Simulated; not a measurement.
# F₂HInO: single points with varied inputs

Aim: run F₂HInO under a spread of inputs, and see what each costs and gives.

The runs use an electronic-structure code, Gaussian basis; the settings change from run to run.

2 further runs of the same task are left out: 2 for a known fault of the program.

**1. The molecule**

The structure was relaxed beforehand with PBE0-D4 in a triple-zeta def2 set. In takes a core potential in def2 sets; no spin-orbit term is included.

SMILES `[OH][In]([F])[F]`, 5 atoms, charge 0, spin multiplicity 1.

Atoms are counted from 1 here; the program's logs count them from 0.

Bond lengths: O1–In2 1.954 Å, O1–H5 0.962 Å, In2–F3 1.922 Å, In2–F4 1.935 Å. Angles: In2–O1–H5 111.3°, O1–In2–F3 123.4°, O1–In2–F4 121.1°, F3–In2–F4 115.5°.

**2. wB97M-V/ANO-RCC-VTZP**

The input, in.yaml:

```yaml
crystal:
  periodic: [false, false, false]
  atoms:
    - {symbol: O, position_ang: [-0.018626, 1.509460, 0.063232]}
    - {symbol: In, position_ang: [0.213267, -0.430275, 0.116046]}
    - {symbol: F, position_ang: [1.617948, -1.301698, 1.096784]}
    - {symbol: F, position_ang: [-0.987965, -1.608062, -0.839309]}
    - {symbol: H, position_ang: [-0.774623, 1.756874, -0.478152]}
basis:
  gaussian: {orbitals: ANO-RCC-VTZP}
hamiltonian: {xc: {name: wB97M-V}}
output: {forces: true}
```

The run is started by

```
> dft run in.yaml --threads 4 --pin off --events-out ev --progress --plain --max-ram 10444MiB
```

Standard output, cut to the lines that bear on the results:

```text
Functional definition: wB97M-V
  name "wB97M-V"
  cite "Mardirossian & Head-Gordon, J. Chem. Phys. 144, 214110 (2016) doi:10.1063/1.4952647"
  cite "Becke, J. Chem. Phys. 107, 8554 (1997) doi:10.1063/1.475007"
  cite "Vydrov & Van Voorhis, J. Chem. Phys. 133, 244103 (2010) doi:10.1063/1.3521275"
  # Of w^i u^j: cxij and so on, Table III.
[...]
  gx(w, u) = 1 - cx + cx01*u + cx10*w
  gss(w, u) = css00 + css04*u^4 + css10*w + css20*w^2 + css43*w^4*u^3
  gos(w, u) = cos00 + cos10*w + (cos20 + cos21*u)*w^2 + (cos60 + cos61*u)*w^6
[...]
      + integral(e_c_pw_mod_opposite_spin*gos(b97_w_opposite, b97_u_opposite)) + vv10(b, c)
1406 factors; their error is unknown
239 factors; integrals over basis functions are off by at most 2.7e-5 eV
[...]
mean field -167523.47155566 eV, -6156.3740281832 hartree, gradient 1.7e-5 eV, S^2 0.000000; 0 other end points of the search recorded, 0 dependent functions left out
[...]
reference -167523.47164115 eV, -6156.3740313247 hartree; 38, 38 occupied and 134, 134 virtual orbitals, 1406 factors
Total energy: -167523.47164115 eV, -6156.3740313247 hartree
Relativity: scalar
Atom 0 at    -0.018626     1.509460     0.063232 Å, force    -0.062674    -0.000655    -0.046253 eV/Å
Atom 1 at     0.213267    -0.430275     0.116046 Å, force     0.003959    -0.001268     0.002969 eV/Å
Atom 2 at     1.617948    -1.301698     1.096784 Å, force     0.045709    -0.025031     0.032083 eV/Å
Atom 3 at    -0.987965    -1.608062    -0.839309 Å, force    -0.022695    -0.023652    -0.018185 eV/Å
Atom 4 at    -0.774623     1.756874    -0.478152 Å, force     0.035701     0.050605     0.029385 eV/Å
Dipole moment:    -0.216804     0.365803    -0.137421 e Å
```

Run time: 14 s. Hardware: 4 threads of Arm Neoverse V1, shared host; peak memory 0.73 GiB.

Largest force 0.078 eV/Å, dipole 2.15 D.

**3. B97M-V/def2-TZVPD**

This run has charge -1, multiplicity 2, atoms shaken by 0.15 Å.

The input, in.yaml:

```yaml
crystal:
  periodic: [false, false, false]
  atoms:
    - {symbol: O, position_ang: [0.180456, 1.803743, 0.063132]}
    - {symbol: In, position_ang: [0.350055, -0.408707, 0.407459]}
    - {symbol: F, position_ang: [1.675577, -1.306992, 0.955095]}
    - {symbol: F, position_ang: [-1.118259, -1.358641, -1.076666]}
    - {symbol: H, position_ang: [-0.853601, 1.548787, -0.286611]}
basis:
  gaussian: {orbitals: def2-TZVPD}
total_charge: -1
magnetization: {spin_polarized: true, initial_magnetization: 1}
hamiltonian: {xc: {name: B97M-V}}
output: {forces: true}
```

The command is unchanged.

Standard output, cut to the lines that bear on the results:

```text
Functional definition: B97M-V
  name "B97M-V"
  cite "Mardirossian & Head-Gordon, J. Chem. Phys. 142, 074111 (2015) doi:10.1063/1.4907719"
  cite "Becke, J. Chem. Phys. 107, 8554 (1997) doi:10.1063/1.475007"
  cite "Vydrov & Van Voorhis, J. Chem. Phys. 133, 244103 (2010) doi:10.1063/1.3521275"
  # Of w^i u^j: cxij and so on, Table III.
[...]
  gx(w, u) = cx00 + cx01*u + cx02*u^2 + (cx10 + cx11*u)*w
  gss(w, u) = css00 + css02*u^2 + css10*w + (css32*w^3 + css42*w^4)*u^2
  gos(w, u) = cos00 + cos01*u + cos03*u^3 + cos10*w + cos32*w^3*u^2
[...]
      + integral(e_c_pw_mod_opposite_spin*gos(b97_w_opposite, b97_u_opposite)) + vv10(b, c)
1060 factors; their error is unknown
[...]
mean field -12673.10434947 eV, -465.7279947045 hartree, gradient 8.8e-5 eV, S^2 0.752230; 0 other end points of the search recorded, 0 dependent functions left out
[...]
reference -12673.10444437 eV, -465.7279981917 hartree; 25, 24 occupied and 160, 161 virtual orbitals, 1060 factors
Total energy: -12673.10444437 eV, -465.7279981917 hartree
Atom 0 at     0.180456     1.803743     0.063132 Å, force    -4.012288    -2.256623    -1.333019 eV/Å
Atom 1 at     0.350055    -0.408707     0.407459 Å, force   -10.560644     6.607160    -4.272939 eV/Å
Atom 2 at     1.675577    -1.306992     0.955095 Å, force     9.438160    -6.248913     3.519389 eV/Å
Atom 3 at    -1.118259    -1.358641    -1.076666 Å, force     1.035594     0.489050     0.798950 eV/Å
Atom 4 at    -0.853601     1.548787    -0.286611 Å, force     4.099178     1.409327     1.287619 eV/Å
Dipole moment:     0.419287    -0.165861     0.370687 e Å
```

It took 10 s on 4 threads of Arm Neoverse V1, shared host; peak memory 0.41 GiB.

Largest force 13.170 eV/Å, ⟨S²⟩ 0.752.

**4. PBE0-DH/def2-TZVPD**

Set apart from the defaults: unrestricted orbitals, atoms shaken by 0.03 Å.

The input, in.yaml:

```yaml
crystal:
  periodic: [false, false, false]
  atoms:
    - {symbol: O, position_ang: [-0.002584, 1.446795, 0.041315]}
    - {symbol: In, position_ang: [0.270994, -0.457111, 0.085828]}
    - {symbol: F, position_ang: [1.614306, -1.265587, 1.065534]}
    - {symbol: F, position_ang: [-0.992283, -1.642339, -0.846457]}
    - {symbol: H, position_ang: [-0.782315, 1.772282, -0.468884]}
basis:
  gaussian: {orbitals: def2-TZVPD}
magnetization: {spin_polarized: true, initial_magnetization: 0}
hamiltonian: {xc: {name: PBE0-DH}}
```

The command is unchanged.

Standard output, cut to the lines that bear on the results:

```text
Functional definition: PBE0-DH
  name "PBE0-DH"
  cite "Brémond & Adamo, J. Chem. Phys. 135, 024106 (2011) doi:10.1063/1.3604569"
  cite "Perdew, Burke & Ernzerhof, Phys. Rev. Lett. 77, 3865 (1996) doi:10.1103/PhysRevLett.77.3865"
[...]
1353 factors; integrals over basis functions are off by at most 7.9e-4 eV
[...]
mean field -12662.38845024 eV, -465.3341926710 hartree, gradient 4.6e-6 eV, S^2 0.000000; 0 other end points of the search recorded, 0 dependent functions left out
7 core orbitals not correlated: weight in the atoms' cores, before any rotation towards them, 1.000 or more for the frozen orbitals, at most 0.000 for the correlated occupied ones
reference -12662.38847876 eV, -465.3341937194 hartree; 17, 17 occupied and 161, 161 virtual orbitals, 1353 factors
second order -34.03943587 eV of doubles, -0.00000000 eV of singles
Total energy: -12666.64340825 eV, -465.4905594938 hartree
```

Run time: 4.4 s. Hardware: 4 threads of Arm Neoverse V1, shared host; peak memory 0.56 GiB.

⟨S²⟩ 0.000.

**5. wB97M-V/def2-mTZVP**

This run has atoms shaken by 0.03 Å.

The input, in.yaml:

```yaml
crystal:
  periodic: [false, false, false]
  atoms:
    - {symbol: O, position_ang: [-0.010710, 1.518082, 0.045474]}
    - {symbol: In, position_ang: [0.217856, -0.396890, 0.105253]}
    - {symbol: F, position_ang: [1.591245, -1.349603, 1.046093]}
    - {symbol: F, position_ang: [-0.964737, -1.671060, -0.849293]}
    - {symbol: H, position_ang: [-0.777647, 1.772285, -0.465773]}
basis:
  gaussian: {orbitals: def2-mTZVP}
hamiltonian: {xc: {name: wB97M-V}}
output: {forces: true}
```

Same command.

Standard output, cut to the lines that bear on the results:

```text
Functional definition: wB97M-V
  name "wB97M-V"
  cite "Mardirossian & Head-Gordon, J. Chem. Phys. 144, 214110 (2016) doi:10.1063/1.4952647"
  cite "Becke, J. Chem. Phys. 107, 8554 (1997) doi:10.1063/1.475007"
  cite "Vydrov & Van Voorhis, J. Chem. Phys. 133, 244103 (2010) doi:10.1063/1.3521275"
  # Of w^i u^j: cxij and so on, Table III.
[...]
  gx(w, u) = 1 - cx + cx01*u + cx10*w
  gss(w, u) = css00 + css04*u^4 + css10*w + css20*w^2 + css43*w^4*u^3
  gos(w, u) = cos00 + cos10*w + (cos20 + cos21*u)*w^2 + (cos60 + cos61*u)*w^6
[...]
      + integral(e_c_pw_mod_opposite_spin*gos(b97_w_opposite, b97_u_opposite)) + vv10(b, c)
880 factors; their error is unknown
237 factors; integrals over basis functions are off by at most 1.2e-5 eV
[...]
mean field -12672.44531103 eV, -465.7037754882 hartree, gradient 5.3e-5 eV, S^2 0.000000; 0 other end points of the search recorded, 0 dependent functions left out
[...]
reference -12672.44539291 eV, -465.7037784975 hartree; 24, 24 occupied and 77, 77 virtual orbitals, 880 factors
Total energy: -12672.44539291 eV, -465.7037784975 hartree
Atom 0 at    -0.010710     1.518082     0.045474 Å, force     0.308603     0.532026     0.257865 eV/Å
Atom 1 at     0.217856    -0.396890     0.105253 Å, force    -0.565910    -1.085512    -0.505818 eV/Å
Atom 2 at     1.591245    -1.349603     1.046093 Å, force     0.370607    -0.142798     0.266172 eV/Å
Atom 3 at    -0.964737    -1.671060    -0.849293 Å, force     0.317284     0.478541     0.275308 eV/Å
Atom 4 at    -0.777647     1.772285    -0.465773 Å, force    -0.430584     0.217743    -0.293526 eV/Å
Dipole moment:    -0.203846     0.517973    -0.095930 e Å
```

Wall time 3.4 s (4 threads of Arm Neoverse V1, shared host); peak memory 0.27 GiB.

Largest force 1.325 eV/Å, dipole 2.71 D.

**6. SVWN5/def2-TZVPD**

Options: a point charge of 1.00 e beside it, high accuracy.

The input, in.yaml:

```yaml
crystal:
  periodic: [false, false, false]
  atoms:
    - {symbol: O, position_ang: [-0.018626, 1.509460, 0.063232]}
    - {symbol: In, position_ang: [0.213267, -0.430275, 0.116046]}
    - {symbol: F, position_ang: [1.617948, -1.301698, 1.096784]}
    - {symbol: F, position_ang: [-0.987965, -1.608062, -0.839309]}
    - {symbol: H, position_ang: [-0.774623, 1.756874, -0.478152]}
basis:
  gaussian: {orbitals: def2-TZVPD, point_charges: [{charge: 1.00, position_ang: [4.366, 0.063, -0.793]}]}
hamiltonian: {xc: {name: SVWN5}}
accuracy: high
```

The command is unchanged.

Standard output:

```text
Functional definition: SVWN5
  name "SVWN5"
  cite "Dirac, Proc. Camb. Phil. Soc. 26, 376 (1930) doi:10.1017/S0305004100016108"
  cite "Slater, Phys. Rev. 81, 385 (1951) doi:10.1103/PhysRev.81.385"
  cite "Vosko, Wilk & Nusair, Can. J. Phys. 58, 1200 (1980) doi:10.1139/p80-159"
  exchange = slater_x
  correlation = vwn5_c
3064 factors; integrals over basis functions are off by at most 3.7e-9 eV
mean field evaluation 1: about -12605.8509 eV, gradient 9.1e1 eV
mean field evaluation 2: about -12466.9767 eV, gradient 2.4e2 eV
mean field evaluation 4: about -12616.1124 eV, gradient 4.4e1 eV
mean field evaluation 8: about -12619.0163 eV, gradient 3.6e-1 eV
mean field evaluation 16: about -12619.0110 eV, gradient 3.2e-4 eV
mean field -12619.01104846 eV, -463.7401025579 hartree, gradient 5.1e-8 eV, S^2 0.000000; 0 other end points of the search recorded, 0 dependent functions left out
reference -12619.01105355 eV, -463.7401027451 hartree; 24, 24 occupied and 161, 161 virtual orbitals, 3064 factors
Total energy: -12619.01105355 eV, -463.7401027451 hartree
```

It took 4.4 s on 4 threads of Arm Neoverse V1, shared host; peak memory 0.74 GiB.

**7. wB97X-V/STO-3G**

Options: coordinates scaled by 1.05, finite nuclei.

The input, in.yaml:

```yaml
crystal:
  periodic: [false, false, false]
  atoms:
    - {symbol: O, position_ang: [-0.019557, 1.584933, 0.066393]}
    - {symbol: In, position_ang: [0.223930, -0.451789, 0.121848]}
    - {symbol: F, position_ang: [1.698846, -1.366782, 1.151623]}
    - {symbol: F, position_ang: [-1.037364, -1.688465, -0.881275]}
    - {symbol: H, position_ang: [-0.813354, 1.844718, -0.502060]}
basis:
  gaussian: {orbitals: STO-3G, nuclear_model: gaussian}
hamiltonian: {xc: {name: wB97X-V}}
```

Launched as before.

Standard output, cut to the lines that bear on the results:

```text
Functional definition: wB97X-V
  name "wB97X-V"
  cite "Mardirossian & Head-Gordon, Phys. Chem. Chem. Phys. 16, 9904 (2014) doi:10.1039/C3CP54374A"
  cite "Becke, J. Chem. Phys. 107, 8554 (1997) doi:10.1063/1.475007"
  cite "Vydrov & Van Voorhis, J. Chem. Phys. 133, 244103 (2010) doi:10.1063/1.3521275"
[...]
      + integral(e_c_pw_opposite_spin*poly(b97_u_opposite, cos0, cos1)) + vv10(b, c)
596 factors; integrals over basis functions are off by at most 3.3e-5 eV
116 factors; integrals over basis functions are off by at most 9.0e-7 eV
[...]
mean field -162071.60115626 eV, -5956.0214864156 hartree, gradient 2.0e-5 eV, S^2 0.000000; 0 other end points of the search recorded, 0 dependent functions left out
reference -162071.60115538 eV, -5956.0214863834 hartree; 38, 38 occupied and 5, 5 virtual orbitals, 596 factors
Total energy: -162071.60115538 eV, -5956.0214863834 hartree
```

It took 1.4 s on 4 threads of Arm Neoverse V1, shared host.

**8. revPBE/def2-TZVP**

Set apart from the defaults: multiplicity 3.

The input, in.yaml:

```yaml
crystal:
  periodic: [false, false, false]
  atoms:
    - {symbol: O, position_ang: [-0.018626, 1.509460, 0.063232]}
    - {symbol: In, position_ang: [0.213267, -0.430275, 0.116046]}
    - {symbol: F, position_ang: [1.617948, -1.301698, 1.096784]}
    - {symbol: F, position_ang: [-0.987965, -1.608062, -0.839309]}
    - {symbol: H, position_ang: [-0.774623, 1.756874, -0.478152]}
basis:
  gaussian: {orbitals: def2-TZVP}
magnetization: {spin_polarized: true, initial_magnetization: 2}
hamiltonian: {xc: {name: revPBE}}
output: {forces: true}
```

Same command.

Standard output, cut to the lines that bear on the results:

```text
Functional definition: revPBE
  name "revPBE"
  cite "Zhang & Yang, Phys. Rev. Lett. 80, 890 (1998) doi:10.1103/PhysRevLett.80.890"
  cite "Perdew, Burke & Ernzerhof, Phys. Rev. Lett. 77, 3865 (1996) doi:10.1103/PhysRevLett.77.3865"
[...]
895 factors; their error is unknown
[...]
mean field -12670.63507398 eV, -465.6372505039 hartree, gradient 1.6e-6 eV, S^2 2.002925; 20 other end points of the search recorded, 0 dependent functions left out
[...]
reference -12670.63515027 eV, -465.6372533076 hartree; 25, 23 occupied and 124, 126 virtual orbitals, 895 factors
Total energy: -12670.63515027 eV, -465.6372533076 hartree
Atom 0 at    -0.018626     1.509460     0.063232 Å, force     0.293969     3.629001     0.531968 eV/Å
Atom 1 at     0.213267    -0.430275     0.116046 Å, force     0.225823    -1.472569     0.128741 eV/Å
Atom 2 at     1.617948    -1.301698     1.096784 Å, force     2.168319    -1.214272     1.470736 eV/Å
Atom 3 at    -0.987965    -1.608062    -0.839309 Å, force    -1.754759    -1.511680    -1.377376 eV/Å
Atom 4 at    -0.774623     1.756874    -0.478152 Å, force    -0.933352     0.569519    -0.754069 eV/Å
Dipole moment:    -0.209669     0.579954    -0.187595 e Å
```

It took 16 s on 4 threads of Arm Neoverse V1, shared host; peak memory 0.32 GiB.

Largest force 3.680 eV/Å, dipole 3.10 D, ⟨S²⟩ 2.003.

**9. All runs side by side**

| level | charge | multiplicity | geometry | functions | energy (eV) | time |
| --- | --- | --- | --- | --- | --- | --- |
| wB97M-V/ANO-RCC-VTZP | 0 | 1 | relaxed | 172 | -167523.472 | 14 s |
| B97M-V/def2-TZVPD | -1 | 2 | shaken | 185 | -12673.104 | 10 s |
| PBE0-DH/def2-TZVPD | 0 | 1 | shaken | 185 | -12666.643 | 4.4 s |
| wB97M-V/def2-mTZVP | 0 | 1 | shaken | 101 | -12672.445 | 3.4 s |
| SVWN5/def2-TZVPD | 0 | 1 | relaxed, point charge | 185 | -12619.011 | 4.4 s |
| wB97X-V/STO-3G | 0 | 1 | scaled | 43 | -162071.601 | 1.4 s |
| revPBE/def2-TZVP | 0 | 3 | relaxed | 149 | -12670.635 | 16 s |

**10. Outcome**

| quantity | value |
| --- | --- |
| runs | 7 |
| quickest | wB97X-V/STO-3G, 1.4 s |
| slowest | revPBE/def2-TZVP, 16 s |

In words: The runs differ in state or geometry as well as level, so their energies can't be set against each other. Run time spans a factor of 11, from wB97X-V/STO-3G to revPBE/def2-TZVP. The jobs differ in tasks and options as well as level. At the PBE0-D4/def2-TZVP geometry and in the same state, runs without warnings or point charges leave forces up to 0.08 eV/Å (wB97M-V/ANO-RCC-VTZP), against 1.3 eV/Å where the atoms were moved.
